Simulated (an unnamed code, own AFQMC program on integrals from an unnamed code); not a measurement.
# GeHO+ (triplet): quantum Monte Carlo beside coupled cluster, cc-pVTZ, part 2 of 2

unnamed code, Gaussian basis, and an in-house AFQMC program on its integrals; all values are calculated; cc-pVTZ, frozen cores. The steps go on from the part before.

## Step 9: CCSDT(Q) on UHF

The input, in.yaml:

```yaml
crystal:
  periodic: [false, false, false]
  atoms:
    - {symbol: Ge, position_ang: [0.000000, -0.040516, 0.285357]}
    - {symbol: O, position_ang: [0.000000, 0.097280, -1.360296]}
    - {symbol: H, position_ang: [0.000000, 1.375714, 1.027442]}
basis:
  gaussian: {orbitals: cc-pVTZ}
total_charge: 1
magnetization: {spin_polarized: true, initial_magnetization: 2}
correlation: {method: ccsdt_q, electrons: outside_noble_gas}
```

Command:

```
> dft run in.yaml --threads 1 --pin off --events-out ev --progress --plain --max-ram 16896MiB --backend cuda --devices 0, --max-vram 18GiB
```

Standard output (excerpt; [...] marks lines left out):

```text
Functional definition: HF
  name "HF"
  cite "Fock, Z. Phys. 61, 126 (1930) doi:10.1007/BF01340294"
  parent pbe
[...]
1033 factors; integrals over basis functions are off by at most 1.8e-7 eV
[...]
mean field -58517.98837351 eV, -2150.4964078095 hartree, gradient 4.3e-6 eV, S^2 2.027883; 10 other end points of the search recorded, 0 dependent functions left out
determinant -58517.98837351 eV, -2150.4964078095 hartree, with singles and doubles -58525.47602282 eV, -2150.7715738463 hartree
determinant -58517.68461357 eV, -2150.4852448376 hartree, with singles and doubles -58525.16424627 eV, -2150.7601162693 hartree
determinant -58514.80043053 eV, -2150.3792530656 hartree, with singles and doubles -58522.37548059 eV, -2150.6576310208 hartree
determinant -58514.58057689 eV, -2150.3711735934 hartree, with singles and doubles -58522.09953786 eV, -2150.6474903126 hartree
determinant -58517.98837351 eV, -2150.4964078095 hartree, with singles and doubles -58525.43896801 eV, -2150.7702121071 hartree
determinant -58517.68461357 eV, -2150.4852448376 hartree, with singles and doubles -58525.11970854 eV, -2150.7584795378 hartree
15 core orbitals not correlated: weight in the atoms' cores, before any rotation towards them, 0.979 or more for the frozen orbitals, at most 0.023 for the correlated occupied ones
reference -58517.98837351 eV, -2150.4964078095 hartree; 6, 4 occupied and 66, 68 virtual orbitals, 1033 factors
second order -6.82265373 eV of doubles, -0.00000000 eV of singles
cycle   1  -7.13641435 eV  change   -3.1e-1 eV  update   8.6e-2
[...]
cycle  30  -7.74866970 eV  change    2.8e-7 eV  update   1.0e-6
perturbative correction -0.01582719 eV, -0.0005816384 hartree
Total energy: -58525.75287041 eV, -2150.7817478073 hartree
```

It took 44 s on 1 × NVIDIA H100 80GB HBM3 with 1 thread of AMD EPYC 7R13 (Zen 3), shared host; peak host memory 1.6 GiB.

From the report: ⟨S²⟩ of the determinant 2.028 (pure triplet: 2.00); correlation -7.7645 eV; T1 0.030; largest double amplitude 0.05.

## Step 10: CCSD(T) on UHF

in.yaml: that of step 9 with these lines changed.

```diff
@@ -7,5 +7,5 @@
 basis:
-  gaussian: {orbitals: cc-pVTZ}
+  gaussian: {orbitals: def2-TZVPP}
 total_charge: 1
 magnetization: {spin_polarized: true, initial_magnetization: 2}
-correlation: {method: ccsdt_q, electrons: outside_noble_gas}
+correlation: {method: ccsd_t, electrons: outside_noble_gas}
```

The command is unchanged.

Standard output (excerpt; [...] marks lines left out):

```text
Functional definition: HF
  name "HF"
  cite "Fock, Z. Phys. 61, 126 (1930) doi:10.1007/BF01340294"
  parent pbe
[...]
600 factors; integrals over basis functions are off by at most 1.3e-3 eV
[...]
mean field -58517.01256403 eV, -2150.4605474724 hartree, gradient 3.4e-6 eV, S^2 2.028175; 10 other end points of the search recorded, 0 dependent functions left out
determinant -58517.01256403 eV, -2150.4605474724 hartree, with singles and doubles -58524.46974163 eV, -2150.7345936944 hartree
determinant -58516.71189224 eV, -2150.4494979879 hartree, with singles and doubles -58524.16127029 eV, -2150.7232575820 hartree
determinant -58513.81490436 eV, -2150.3430356468 hartree, with singles and doubles -58521.36004876 eV, -2150.6203145895 hartree
determinant -58513.60020570 eV, -2150.3351456167 hartree, with singles and doubles -58521.09158682 eV, -2150.6104487949 hartree
determinant -58517.01256403 eV, -2150.4605474724 hartree, with singles and doubles -58524.43241027 eV, -2150.7332217924 hartree
determinant -58516.71189224 eV, -2150.4494979879 hartree, with singles and doubles -58524.11618130 eV, -2150.7216005921 hartree
15 core orbitals not correlated: weight in the atoms' cores, before any rotation towards them, 0.979 or more for the frozen orbitals, at most 0.023 for the correlated occupied ones
reference -58517.01256403 eV, -2150.4605474724 hartree; 6, 4 occupied and 72, 74 virtual orbitals, 600 factors
second order -6.77973175 eV of doubles, -0.00000000 eV of singles
cycle   1  -7.41984604 eV  change    2.0e-7 eV  update   2.0e-6
perturbative correction -0.26035842 eV, -0.0095679954 hartree
Total energy: -58524.69276849 eV, -2150.7427897805 hartree
```

Wall time 24 s (1 × NVIDIA H100 80GB HBM3 with 1 thread of AMD EPYC 7R13 (Zen 3), shared host); peak host memory 1.6 GiB.

From the report: ⟨S²⟩ of the determinant 2.028 (pure triplet: 2.00); correlation -7.6802 eV; T1 0.027; largest double amplitude 0.04.

## Step 11: CCSD(T) on UHF

in.yaml: that of step 10 with these lines changed.

```diff
@@ -7,3 +7,3 @@
 basis:
-  gaussian: {orbitals: def2-TZVPP}
+  gaussian: {orbitals: "def2-QZVPP.json"}
 total_charge: 1
```

Same command.

Standard output (excerpt; [...] marks lines left out):

```text
Functional definition: HF
  name "HF"
  cite "Fock, Z. Phys. 61, 126 (1930) doi:10.1007/BF01340294"
  parent pbe
[...]
1153 factors; integrals over basis functions are off by at most 9.9e-4 eV
[...]
mean field -58518.28293861 eV, -2150.5072328771 hartree, gradient 3.9e-6 eV, S^2 2.028258; 10 other end points of the search recorded, 0 dependent functions left out
determinant -58518.28293861 eV, -2150.5072328771 hartree, with singles and doubles -58526.33799838 eV, -2150.8032508638 hartree
determinant -58517.98284568 eV, -2150.4962046655 hartree, with singles and doubles -58526.03278732 eV, -2150.7920345643 hartree
determinant -58515.10971473 eV, -2150.3906190504 hartree, with singles and doubles -58523.23624942 eV, -2150.6892636917 hartree
determinant -58514.89750560 eV, -2150.3828205086 hartree, with singles and doubles -58522.97778306 eV, -2150.6797652285 hartree
determinant -58518.28293861 eV, -2150.5072328771 hartree, with singles and doubles -58526.20695847 eV, -2150.7984352360 hartree
determinant -58517.98284568 eV, -2150.4962046655 hartree, with singles and doubles -58525.89500057 eV, -2150.7869709945 hartree
15 core orbitals not correlated: weight in the atoms' cores, before any rotation towards them, 0.979 or more for the frozen orbitals, at most 0.023 for the correlated occupied ones
reference -58518.28293861 eV, -2150.5072328771 hartree; 6, 4 occupied and 155, 157 virtual orbitals, 1153 factors
second order -7.36044665 eV of doubles, -0.00000000 eV of singles
cycle   1  -7.92401901 eV  change    8.5e-7 eV  update   2.5e-6
perturbative correction -0.29589585 eV, -0.0108739718 hartree
Total energy: -58526.50285347 eV, -2150.8093091766 hartree
```

Run time: 32 s. Hardware: 1 × NVIDIA H100 80GB HBM3 with 1 thread of AMD EPYC 7R13 (Zen 3), shared host; peak host memory 1.6 GiB.

From the report: ⟨S²⟩ of the determinant 2.028 (pure triplet: 2.00); correlation -8.2199 eV; T1 0.026; largest double amplitude 0.04.

## Step 12: Phaseless AFQMC, CISD trial on UHF

It reads the integrals that the CCSD(T) run on this determinant wrote.

Command:

```
> afqmc ham --method phaseless --trial cisd --walkers 1200 --populations 20 --least-time 60 --time-step 0.005 --steps-per-block 50 --equilibration-blocks 28 --max-blocks 4000 --target-error 0.00019 --factor-cut 1e-05 --start spin_pure --seed 5739 --release-times 0.24,0.51,0.99,1.62,2.4 --release-step 0.03 --release-every 3 --taylor-order 6
```

Standard output:

```text
orbitals 72  electrons 6 4  factors 494 of 541
reference energy -2150.49640119 Eh
CCSD correlation -0.27380442 Eh in 18 cycles, weight of the determinant in the CISD state 0.8972
energy of the start -2150.769186 Eh
 block  time / (1/Eh)  mean weight  energy / Eh
     1     0.250  0.9991  -2150.769522
     2     0.500  0.9993  -2150.773050
     3     0.750  1.0000  -2150.775624
     4     1.000  1.0003  -2150.777547
     5     1.250  1.0000  -2150.779512
     6     1.500  0.9985  -2150.778687
     7     1.750  1.0001  -2150.779684
     8     2.000  1.0004  -2150.778585
     9     2.250  0.9994  -2150.780142
    10     2.500  1.0004  -2150.778952
    11     2.750  0.9995  -2150.780828
    16     4.000  1.0005  -2150.781310
    21     5.250  1.0003  -2150.780976
    26     6.500  0.9999  -2150.781518
    31     7.750  0.9996  -2150.781648
    36     9.000  1.0001  -2150.782025
    41    10.250  0.9998  -2150.781739
    46    11.500  1.0001  -2150.781108
    51    12.750  1.0002  -2150.780483
    56    14.000  1.0006  -2150.778726
    61    15.250  1.0003  -2150.780432
    66    16.500  1.0005  -2150.779614
    71    17.750  1.0008  -2150.782598
    76    19.000  0.9997  -2150.780229
    81    20.250  1.0001  -2150.780244
    86    21.500  1.0002  -2150.782803
    91    22.750  1.0011  -2150.781793
    96    24.000  1.0009  -2150.777301
   101    25.250  1.0003  -2150.780159
   106    26.500  1.0002  -2150.781313
   111    27.750  0.9996  -2150.783726
   116    29.000  0.9994  -2150.781828
   121    30.250  0.9998  -2150.782216
   126    31.500  1.0001  -2150.780361
   131    32.750  1.0002  -2150.778868
   136    34.000  1.0001  -2150.780215
   141    35.250  1.0014  -2150.780170
   146    36.500  1.0004  -2150.778571
   151    37.750  0.9992  -2150.783980
   156    39.000  1.0003  -2150.779818
   161    40.250  1.0004  -2150.778685
   166    41.500  0.9991  -2150.780001
   171    42.750  0.9990  -2150.781480
   176    44.000  0.9999  -2150.780565
   181    45.250  1.0000  -2150.781184
   186    46.500  1.0004  -2150.780359
   191    47.750  1.0006  -2150.779941
   196    49.000  1.0006  -2150.779932
   201    50.250  1.0005  -2150.779649
   206    51.500  1.0001  -2150.781523
   211    52.750  0.9995  -2150.780744
error from the spread of 20 populations
released: time / (1/Eh)  energy / Eh  error  mean overlap
  0.24  -2150.781290  0.000264  0.9965
  0.51  -2150.781351  0.000157  0.9926
  0.99  -2150.781560  0.000217  0.9805
  1.62  -2150.781122  0.000176  0.9760
  2.40  -2150.781415  0.000243  0.9684
energy -2150.780609 +/- 0.000208 Eh
```

Hardware: 1 × NVIDIA H100 80GB HBM3 with 2 threads of AMD EPYC 7R13 (Zen 3), shared host.

Energy -58525.7219 ± 0.0057 eV. Caveats: constraint bias not in the error.

## Step 13: All levels side by side

On the UHF determinant, counted from CCSDT(Q) (a yardstick, not exact):

```csv
level,energy (eV),from CCSDT(Q) (kJ/mol),statistical error (kJ/mol)
HF,-58517.9882,+749.2,
MP2,-58524.8108,+90.9,
CCSD,-58525.4388,+30.3,
CCSD(T),-58525.7042,+4.7,
CCSDT(Q),-58525.7529,0.0,
"Phaseless AFQMC, CISD trial, step 0.005, 1200 walkers",-58525.7219,+3.0,0.5
```

The functionals' totals stand on their own zeros and serve differences with other points: PBE -58560.094 eV; r2SCAN -58569.604 eV; PBE0 -58561.489 eV; B3LYP -58572.069 eV; wB97M-V -58567.087 eV; B2PLYP -58558.359 eV.

## Step 14: Summary of results

The summary covers parts 1 to 2.

| quantity | value |
| --- | --- |
| CCSD(T) on UHF from CCSDT(Q) | +4.7 kJ/mol |
| Phaseless AFQMC, CISD trial on UHF from CCSDT(Q) | +3.0 ± 0.5 kJ/mol |

What this shows: On UHF the phaseless walk with the CISD trial lies +3.0 kJ/mol from CCSDT(Q), 5 times its error bar. Error bars are statistical and leave out the constraint, the time step and what remains of the start.
